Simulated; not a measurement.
# ZrOs: optics and the fine band structure

What do the bands imply for light and for carriers? Levels are solved on a fine mesh after the ground state. Runs: cell and atoms relaxed (PAW); reference run (PAW and LAPW).

Program: an electronic-structure code. Level of theory: DFT PBEsol, frozen-core PAW and all-electron LAPW, scalar-relativistic unless said. These are calculated values, not measurements.

## Step 1: The system as given

It takes space group Pm-3m (No. 221, cubic). Conventional cell: a = 3.263 Å, b = 3.263 Å, c = 3.263 Å, α = 90.00°, β = 90.00°, γ = 90.00°. Around Zr (site symmetry m-3m) lie 8 Os at 2.83 Å. Around Os (site symmetry m-3m) lie 8 Zr at 2.83 Å.

Structure file:

```cif
data_structure
_symmetry_space_group_name_H-M 'Pm-3m'
_symmetry_Int_Tables_number 221
_cell_length_a 3.2630
_cell_length_b 3.2630
_cell_length_c 3.2630
_cell_angle_alpha 90.000
_cell_angle_beta 90.000
_cell_angle_gamma 90.000
_cell_volume 34.74
loop_
_atom_site_label
_atom_site_type_symbol
_atom_site_symmetry_multiplicity
_atom_site_Wyckoff_symbol
_atom_site_fract_x
_atom_site_fract_y
_atom_site_fract_z
_atom_site_occupancy
Zr1 Zr 1 b 0.50000 0.50000 0.50000 1
Os1 Os 1 a 0.00000 0.00000 0.00000 1
```

Cartesian axes are those of the input's lattice vectors. The structure goes back to a database entry.

## Step 2: Cell and atoms relaxed, PAW

input.yaml

```yaml
crystal:
  lattice:
    - [3.263, 0.0, 0.0]
    - [0.0, 3.263, 0.0]
    - [0.0, 0.0, 3.263]
  atoms:
    - { symbol: Zr, position: [0.5, 0.5, 0.5] }
    - { symbol: Os, position: [0.0, 0.0, 0.0] }
kpoints:
  mp_grid: { grid: [10, 10, 10] }
scf:
  occupations: { method: fermi_dirac, width: 0.1 }
hamiltonian:
  xc: pbesol
  pseudopotentials: { kind: paw }
relax:
  f_tol: 0.002
  max_steps: 80
  cell: {}
output:
  forces: true
  stress: true
```

Started as:

```console
dft run input.yaml --threads 1 --pin off --max-ram 3072MiB --backend cpu --events-out ev --progress --plain --runs-dir out
```

The program printed:

```text
Engine: dft
Pseudopotentials: kind: paw
Pseudopotential: Zr, paw, valence charge 12, recommended cutoff 420 eV (normal), Zr.paw
Pseudopotential: Os, paw, valence charge 16, recommended cutoff 420 eV (normal), Os.paw
Functional definition: PBEsol
  exchange = pbesol_x
  correlation = pbesol_c
Crystal: 2 atoms, lattice volume = 34.742 Å³
Basis set: ecut = 420 eV, 691 PW (Γ), exchange–correlation on 48×48×48 points (8 copies of the dense FFT grid, shifted against one another)
Bands: 18, of which v1, the nominal top of the filled ones, is band 14 counted from 1 (13 counted from 0)
Symmetry: 48 space group operations
Space group: Pm-3m (ITA 221), of the structure as read, at distance tolerance 3.3e-5 Å
k-points: 56 of 1000
Non-local potential: Zr, projectors of the file, l = 0: 3, l = 1: 2, l = 2: 2, l = 3: 2
Non-local potential: Os, projectors of the file, l = 0: 3, l = 1: 2, l = 2: 2, l = 3: 1
PAW form: soft (Blöchl's): semilocal exchange-correlation on the pseudo side does not see the compensation charge
PAW frozen core: Zr, regenerated for the run's functional, and the local potential with it (the file was generated under x = pbe(κ = 0.804, μ = 0.2195149727645171), c = pbe(β = 0.06672455060314922))
PAW frozen core: Os, regenerated for the run's functional, and the local potential with it (the file was generated under x = pbe(κ = 0.804, μ = 0.2195149727645171), c = pbe(β = 0.06672455060314922))
PAW one-centre angular grid: Zr, 590 points (default); XC on 64 Gauss nodes
PAW one-centre angular grid: Os, 590 points (default); XC on 64 Gauss nodes
Initial density: superposition of atomic densities (neutral atoms: chi_scale 0, normalization atom), corrected by the library's trained network
Initial wavefunctions: pseudopotential atomic-orbital guess
Functional: x = pbesol(κ = 0.804, μ = 0.12345679012345678), c = pbesol(β = 0.046)
SCF iter   1: F=—  HF=-15380.752127 eV  |F-HF|=—  |Δ(HF+E_count)|=         —  Δρ=2.80e-3  dr2=6.91e-4  ethr=1.77e-3  ⟨swp⟩=4.0  Hψ=4043  notcnv=0
preconditioner: auto → none  [insulator: Δε(μ)=0.236 eV  Ē_g=5.229 eV  σ=0.100 eV  W_gap=0.52  n_scr=6 (ndim 8)  ℏωp=21.8 eV  f_vac=0.000  D(μ)=0.29/eV (n_scr^D=0)  ε∞_Penn≈18.4]
SCF iter   2: F=—  HF=-15380.752834 eV  |F-HF|=—  |Δ(HF+E_count)|=   7.07e-4  Δρ=1.38e-3  dr2=1.48e-4  ethr=2.47e-6  ⟨swp⟩=2.8  Hψ=2128  notcnv=0
SCF iter   3: F=—  HF=-15380.752886 eV  |F-HF|=—  |Δ(HF+E_count)|=   5.13e-5  Δρ=1.29e-4  dr2=2.76e-6  ethr=5.28e-7  ⟨swp⟩=1.0  Hψ=1008  notcnv=0
SCF iter   4: F=—  HF=-15380.752880 eV  |F-HF|=—  |Δ(HF+E_count)|=   5.83e-6  Δρ=1.34e-5  dr2=2.52e-8  ethr=9.87e-9  ⟨swp⟩=2.0  Hψ=1732  notcnv=0
iter 5 did not close the SCF: its close was put off for the readings that it lacked (scf_convergence_deferred on its scf_iter line)
SCF iter   5: F=-15380.752880 eV  HF=-15380.752880 eV  |F-HF|=2.26e-10  |Δ(HF+E_count)|=   2.84e-9  Δρ=3.05e-6  dr2=1.15e-9  ethr=8.99e-11  ⟨swp⟩=2.8  Hψ=1787  notcnv=0
SCF iter   6: F=-15380.752880 eV  HF=-15380.752880 eV  |F-HF|=7.28e-12  |Δ(HF+E_count)|=  1.31e-10  Δρ=3.05e-7  dr2=7.40e-12  ethr=4.09e-12  ⟨swp⟩=1.0  Hψ=3045  notcnv=0
SCF 1 converged in 6 iterations: F = -15380.752880 eV  dr2 = 7.40e-12
relax step   1: F+E_penalty+E_count = -15380.75287982 eV  Δ(F+E_penalty+E_count) = +0.000e0 eV  max|allowed force component| = 7.165e-30 eV/Å  Δτ_max = 0.0000 Å  P = -3.436 GPa  Ω = 34.742 Å³  (6 SCF iters, dr2 threshold 1.00e-7 eV, accepted)
Crystal: 2 atoms, lattice volume = 32.577 Å³
Basis set: ecut = 420 eV, 619 PW (Γ), exchange–correlation on 48×48×48 points (8 copies of the dense FFT grid, shifted against one another)
Initial density: handed on by an earlier stage of this run
Initial wavefunctions: those handed on with the density
iter 1 solved again at ethr=1.18e-4 eV; its pass at ethr=3.10e-3 eV (dr2=3.30e-2 eV) is discarded
SCF iter   1: F=—  HF=-15380.705234 eV  |F-HF|=—  |Δ(HF+E_count)|=         —  Δρ=7.39e-3  dr2=3.30e-2  ethr=1.18e-4  ⟨swp⟩=1.0  Hψ=5613  notcnv=0
preconditioner: auto → none  [metal: Δε(μ)=0.240 eV  Ē_g=13.367 eV  σ=0.100 eV  W_gap=0.49  n_scr=6 (ndim 8)  ℏωp=27.6 eV  f_vac=0.000  D(μ)=0.31/eV (n_scr^D=0)]
SCF iter   2: F=—  HF=-15380.700793 eV  |F-HF|=—  |Δ(HF+E_count)|=   4.44e-3  Δρ=2.59e-3  dr2=3.78e-3  ethr=1.18e-4  ⟨swp⟩=1.6  Hψ=1048  notcnv=0
SCF iter   3: F=—  HF=-15380.700213 eV  |F-HF|=—  |Δ(HF+E_count)|=   5.80e-4  Δρ=3.89e-4  dr2=4.05e-5  ethr=1.35e-5  ⟨swp⟩=2.0  Hψ=1140  notcnv=0
SCF iter   4: F=—  HF=-15380.700219 eV  |F-HF|=—  |Δ(HF+E_count)|=   5.93e-6  Δρ=6.23e-5  dr2=5.38e-7  ethr=1.45e-7  ⟨swp⟩=2.0  Hψ=1194  notcnv=0
iter 5 did not close the SCF: its close was put off for the readings that it lacked (scf_convergence_deferred on its scf_iter line)
SCF iter   5: F=-15380.700219 eV  HF=-15380.700219 eV  |F-HF|=6.30e-9  |Δ(HF+E_count)|=   1.40e-7  Δρ=8.70e-6  dr2=1.42e-8  ethr=1.92e-9  ⟨swp⟩=2.6  Hψ=1602  notcnv=0
SCF iter   6: F=-15380.700219 eV  HF=-15380.700219 eV  |F-HF|=9.64e-11  |Δ(HF+E_count)|=  2.58e-10  Δρ=7.73e-7  dr2=1.57e-10  ethr=5.07e-11  ⟨swp⟩=1.9  Hψ=3061  notcnv=0
SCF 2 converged in 6 iterations: F = -15380.700219 eV  dr2 = 1.57e-10
relax step   2: F+E_penalty+E_count = -15380.70021949 eV  Δ(F+E_penalty+E_count) = +5.266e-2 eV  max|allowed force component| = 1.775e-30 eV/Å  Δτ_max = 0.0000 Å  P = +12.183 GPa  Ω = 32.577 Å³  energy of the carried Pulay correction = +6.684e-4 eV  (6 SCF iters, dr2 threshold 2.00e-7 eV, rejected (line search))
Crystal: 2 atoms, lattice volume = 34.241 Å³
iter 1 solved again at ethr=8.26e-5 eV; its pass at ethr=3.10e-3 eV (dr2=2.31e-2 eV) is discarded
SCF iter   1: F=—  HF=-15380.762271 eV  |F-HF|=—  |Δ(HF+E_count)|=         —  Δρ=5.93e-3  dr2=2.31e-2  ethr=8.26e-5  ⟨swp⟩=1.0  Hψ=5528  notcnv=0
preconditioner: auto → none  [metal: Δε(μ)=0.200 eV  Ē_g=13.149 eV  σ=0.100 eV  W_gap=0.45  n_scr=6 (ndim 8)  ℏωp=26.9 eV  f_vac=0.000  D(μ)=0.30/eV (n_scr^D=0)]
SCF iter   2: F=—  HF=-15380.759257 eV  |F-HF|=—  |Δ(HF+E_count)|=   3.01e-3  Δρ=2.05e-3  dr2=2.59e-3  ethr=8.26e-5  ⟨swp⟩=1.6  Hψ=1047  notcnv=0
SCF iter   3: F=—  HF=-15380.758879 eV  |F-HF|=—  |Δ(HF+E_count)|=   3.78e-4  Δρ=3.03e-4  dr2=2.40e-5  ethr=9.24e-6  ⟨swp⟩=2.0  Hψ=1131  notcnv=0
SCF iter   4: F=—  HF=-15380.758879 eV  |F-HF|=—  |Δ(HF+E_count)|=   5.77e-7  Δρ=5.45e-5  dr2=4.51e-7  ethr=8.57e-8  ⟨swp⟩=2.1  Hψ=1206  notcnv=0
SCF iter   5: F=—  HF=-15380.758880 eV  |F-HF|=—  |Δ(HF+E_count)|=   8.75e-8  Δρ=7.03e-6  dr2=8.96e-9  ethr=1.61e-9  ⟨swp⟩=2.6  Hψ=1690  notcnv=0
SCF iter   6: F=—  HF=-15380.758880 eV  |F-HF|=—  |Δ(HF+E_count)|=  5.53e-10  Δρ=6.91e-7  dr2=9.09e-11  ethr=3.20e-11  ⟨swp⟩=2.3  Hψ=1411  notcnv=0
SCF iter   7: F=-15380.758880 eV  HF=-15380.758880 eV  |F-HF|=3.64e-12  |Δ(HF+E_count)|=  1.09e-11  Δρ=7.53e-8  dr2=1.19e-12  ethr=1.00e-12  ⟨swp⟩=5.0  Hψ=4293  notcnv=0
SCF 3 converged in 7 iterations: F = -15380.758880 eV  dr2 = 1.19e-12
relax step   3: F+E_penalty+E_count = -15380.75887958 eV  Δ(F+E_penalty+E_count) = -6.000e-3 eV  max|allowed force component| = 1.775e-30 eV/Å  Δτ_max = 0.0000 Å  P = -0.267 GPa  Ω = 34.241 Å³  energy of the carried Pulay correction = +1.508e-4 eV  (7 SCF iters, accepted)
Crystal: 2 atoms, lattice volume = 34.200 Å³
iter 1 solved again at ethr=4.54e-8 eV; its pass at ethr=3.10e-3 eV (dr2=1.27e-5 eV) is discarded
SCF iter   1: F=—  HF=-15380.758927 eV  |F-HF|=—  |Δ(HF+E_count)|=         —  Δρ=1.47e-4  dr2=1.41e-5  ethr=4.54e-8  ⟨swp⟩=2.7  Hψ=5321  notcnv=0
preconditioner: auto → none  [metal: Δε(μ)=0.187 eV  Ē_g=5.311 eV  σ=0.100 eV  W_gap=0.43  n_scr=6 (ndim 8)  ℏωp=22.0 eV  f_vac=0.000  D(μ)=0.29/eV (n_scr^D=0)]
SCF iter   2: F=—  HF=-15380.758926 eV  |F-HF|=—  |Δ(HF+E_count)|=   7.87e-7  Δρ=5.05e-5  dr2=1.56e-6  ethr=4.54e-8  ⟨swp⟩=1.7  Hψ=1054  notcnv=0
iter 3 did not close the SCF: its close was put off for the readings that it lacked (scf_convergence_deferred on its scf_iter line)
SCF iter   3: F=-15380.758926 eV  HF=-15380.758926 eV  |F-HF|=1.03e-8  |Δ(HF+E_count)|=   2.31e-7  Δρ=7.69e-6  dr2=1.70e-8  ethr=5.57e-9  ⟨swp⟩=2.0  Hψ=1140  notcnv=0
iter 4 did not close the SCF: its close was put off for the readings that it lacked (scf_convergence_deferred on its scf_iter line)
SCF iter   4: F=-15380.758926 eV  HF=-15380.758926 eV  |F-HF|=0.00e0  |Δ(HF+E_count)|=   1.21e-9  Δρ=1.39e-6  dr2=3.13e-10  ethr=6.06e-11  ⟨swp⟩=2.1  Hψ=1287  notcnv=0
iter 5 did not close the SCF: its close was put off for the readings that it lacked (scf_convergence_deferred on its scf_iter line)
SCF iter   5: F=-15380.758926 eV  HF=-15380.758926 eV  |F-HF|=7.28e-12  |Δ(HF+E_count)|=  5.28e-11  Δρ=1.97e-7  dr2=1.00e-11  ethr=1.12e-12  ⟨swp⟩=2.4  Hψ=1596  notcnv=0
SCF iter   6: F=-15380.758926 eV  HF=-15380.758926 eV  |F-HF|=9.09e-12  |Δ(HF+E_count)|=    0.00e0  Δρ=2.03e-8  dr2=9.71e-14  ethr=1.00e-12  ⟨swp⟩=1.0  Hψ=2240  notcnv=0
SCF 4 converged in 6 iterations: F = -15380.758926 eV  dr2 = 9.71e-14
relax step   4: F+E_penalty+E_count = -15380.75892604 eV  Δ(F+E_penalty+E_count) = -4.646e-5 eV  max|allowed force component| = 1.939e-30 eV/Å  Δτ_max = 0.0000 Å  P = +0.007 GPa  Ω = 34.200 Å³  energy of the carried Pulay correction = +1.634e-4 eV  (6 SCF iters, dr2 threshold 1.79e-7 eV, accepted)
Initial wavefunctions: pseudopotential atomic-orbital guess (no wavefunctions were taken with the density)
iter 1 solved again at ethr=2.07e-9 eV; its pass at ethr=3.10e-3 eV (dr2=5.79e-7 eV) is discarded
SCF iter   1: F=—  HF=-15380.758764 eV  |F-HF|=—  |Δ(HF+E_count)|=         —  Δρ=2.97e-5  dr2=4.31e-8  ethr=2.07e-9  ⟨swp⟩=3.8  Hψ=7472  notcnv=0
preconditioner: auto → none  [metal: Δε(μ)=0.188 eV  Ē_g=5.311 eV  σ=0.100 eV  W_gap=0.43  n_scr=6 (ndim 8)  ℏωp=22.0 eV  f_vac=0.000  D(μ)=0.29/eV (n_scr^D=0)]
SCF iter   2: F=—  HF=-15380.758765 eV  |F-HF|=—  |Δ(HF+E_count)|=   1.05e-6  Δρ=1.42e-5  dr2=8.64e-9  ethr=1.54e-10  ⟨swp⟩=2.7  Hψ=1547  notcnv=0
SCF iter   3: F=—  HF=-15380.758765 eV  |F-HF|=—  |Δ(HF+E_count)|=   2.69e-9  Δρ=1.12e-6  dr2=2.25e-10  ethr=3.08e-11  ⟨swp⟩=3.0  Hψ=1735  notcnv=0
iter 4 did not close the SCF: its close was put off for the readings that it lacked (scf_convergence_deferred on its scf_iter line)
SCF iter   4: F=-15380.758765 eV  HF=-15380.758765 eV  |F-HF|=1.82e-12  |Δ(HF+E_count)|=  1.82e-11  Δρ=2.97e-7  dr2=1.35e-11  ethr=1.00e-12  ⟨swp⟩=2.8  Hψ=1829  notcnv=0
iter 5 did not close the SCF: its close was put off for the readings that it lacked (scf_convergence_deferred on its scf_iter line)
SCF iter   5: F=-15380.758765 eV  HF=-15380.758765 eV  |F-HF|=0.00e0  |Δ(HF+E_count)|=  5.46e-12  Δρ=1.79e-8  dr2=9.54e-14  ethr=1.00e-12  ⟨swp⟩=1.0  Hψ=1008  notcnv=0
iter 6 did not close the SCF: its close was put off for the readings that it lacked (scf_convergence_deferred on its scf_iter line)
SCF iter   6: F=-15380.758765 eV  HF=-15380.758765 eV  |F-HF|=1.82e-12  |Δ(HF+E_count)|=  7.28e-12  Δρ=3.31e-9  dr2=3.33e-15  ethr=1.00e-12  ⟨swp⟩=1.0  Hψ=1008  notcnv=0
iter 7 did not close the SCF: its close was put off for the readings that it lacked (scf_convergence_deferred on its scf_iter line)
SCF iter   7: F=-15380.758765 eV  HF=-15380.758765 eV  |F-HF|=0.00e0  |Δ(HF+E_count)|=  7.28e-12  Δρ=6.05e-10  dr2=1.29e-16  ethr=1.00e-12  ⟨swp⟩=1.0  Hψ=1008  notcnv=0
SCF iter   8: F=-15380.758765 eV  HF=-15380.758765 eV  |F-HF|=0.00e0  |Δ(HF+E_count)|=  5.46e-12  Δρ=8.08e-11  dr2=9.50e-19  ethr=1.00e-12  ⟨swp⟩=2.0  Hψ=2512  notcnv=0
SCF 5 converged in 8 iterations: F = -15380.758765 eV  dr2 = 9.50e-19
relax step   5: F+E_penalty+E_count = -15380.75876481 eV  Δ(F+E_penalty+E_count) = +1.612e-4 eV  max|allowed force component| = 1.775e-30 eV/Å  Δτ_max = 0.0000 Å  P = +0.009 GPa  Ω = 34.200 Å³  stress off target by 9.14e-3 GPa  SCF on the basis re-selected at this cell (its energy is not comparable with the rows above)  (8 SCF iters)
basis re-selected at this cell: Δ(F+E_penalty+E_count) = +1.612e-4 eV, ΔP = +0.002 GPa vs the last step (what re-selecting the basis moved, of the pressure what is left beyond the Pulay correction that the steps carried, after the strain that the cell walked since its last selection, with what the two solves' SCF thresholds leave and, on support functions, any second-order correction that the steps lacked; it is no measure of the basis error at this ecutwfc). This SCF's stress stands 9.14e-3 GPa from its target on what of the cell is left free (relax.cell.stress_tol is 5.00e-2 GPa) and its largest allowed force component is 1.77e-30 eV/Å (relax.f_tol is 2.00e-3 eV/Å): within both
SCF converged after 8 iterations
Free energy (F): -15380.758765 eV
Harris-Foulkes:  -15380.758765 eV  (|F-HF|=0.00e0)
Internal energy: -15380.748257 eV  (E = F + TS)
E sigma→0 (E₀):  -15380.753511 eV
Entropy (-TS):   -0.010507 eV (-5.254 meV/atom)
Fermi energy:    20.062901 eV
--- Per-component energies (eV) ---
  E_band       = -176.530489
  E_kinetic    = 899.596277
  E_local      = -1521.942264  (includes V_loc(G=0)·N_el)
  E_nonlocal   = 81.893227
  E_hartree    = 566.799135
  E_xc         = -427.175700
  E_vxc        = -476.031061  (∫ρ·V_xc dr)
  E_paw        = -11779.913830  (= ΣΔE_a)
  E_vpaw       = -293.644889  (= ΣTr[D̂ρ^β])
  E_aug_tail   = -0.000047  (compensation charges beyond the density's cutoff)
  E_ewald      = -3200.418707
  E_core_change = 0.413653  (= ΣΔE_core)
  E_smearing   = -0.010507  (= −TS)
  E_closure    = -0.000000  (closes the sum)
  Σ components = -15380.758765   (vs F -15380.758765, Δ=0.00e0)
--- Forces (eV/Å), atoms counted from 1 ---
  atom   1  Zr    -0.00000000     0.00000000     0.00000000
  atom   2  Os     0.00000000    -0.00000000    -0.00000000
  max |Σ_I F_I| component: 3.02e-30 eV/Å
--- Stress (GPa, compression-positive) ---
        0.009142      -0.000000       0.000000
       -0.000000       0.009142      -0.000000
        0.000000      -0.000000       0.009142
  P = ⅓ Tr σ = 0.0091 GPa (0.091 kbar)
--- Relaxed structure (4 steps of the walk, 3 accepted, 1 SCFs on fresh bases) ---
  F+E_penalty+E_count = -15380.75876481 eV   max|allowed force component| = 1.775e-30 eV/Å   (the final SCF, on the basis selected at the relaxed cell)
  cell:  # Å, volume = 34.1995 Å³
    - [3.245935765724726, 6.419766481290785e-35, 2.5679065925163143e-34]
    - [3.20988324064539e-35, 3.245935765724726, 6.419766481290786e-35]
    - [2.5679065925163143e-34, 6.419766481290786e-35, 3.245935765724726]
  atoms:
    - { symbol: Zr, position: [0.5, 0.5, 0.5] }
    - { symbol: Os, position: [-1.0274949593440546e-47, 1.0659386482991042e-48, 1.1183618605105357e-48] }
```

Wall time 9.7 s (1 thread of Arm Neoverse V1, shared host); peak memory 0.33 GiB.

Step by step:

| step | energy from step 1 (eV/cell) | largest force component (eV/Å) | pressure (GPa) | volume (Å³) |
| --- | --- | --- | --- | --- |
| 1 | 0.0000 | 0.0000 | -3.44 | 34.74 |
| 2x | 0.0527 | 0.0000 | 12.18 | 32.58 |
| 3 | -0.0060 | 0.0000 | -0.27 | 34.24 |
| 4 | -0.0060 | 0.0000 | 0.01 | 34.20 |
| 5 | -0.0059 | 0.0000 | 0.01 | 34.20 |

Step 1 is the start. Step 5 repeats the geometry before on a plane-wave basis chosen anew for that cell, so the energy can jump there without any move; the table keeps such jumps. 1 step was tried and not accepted (marked x).

| input's cell | before | after | change |
| --- | --- | --- | --- |
| a (Å) | 3.263 | 3.246 | -0.5 % |
| b (Å) | 3.263 | 3.246 | -0.5 % |
| c (Å) | 3.263 | 3.246 | -0.5 % |
| volume (Å³/atom) | 17.37 | 17.10 | -1.6 % |

(Continued in part 2 of 2.)
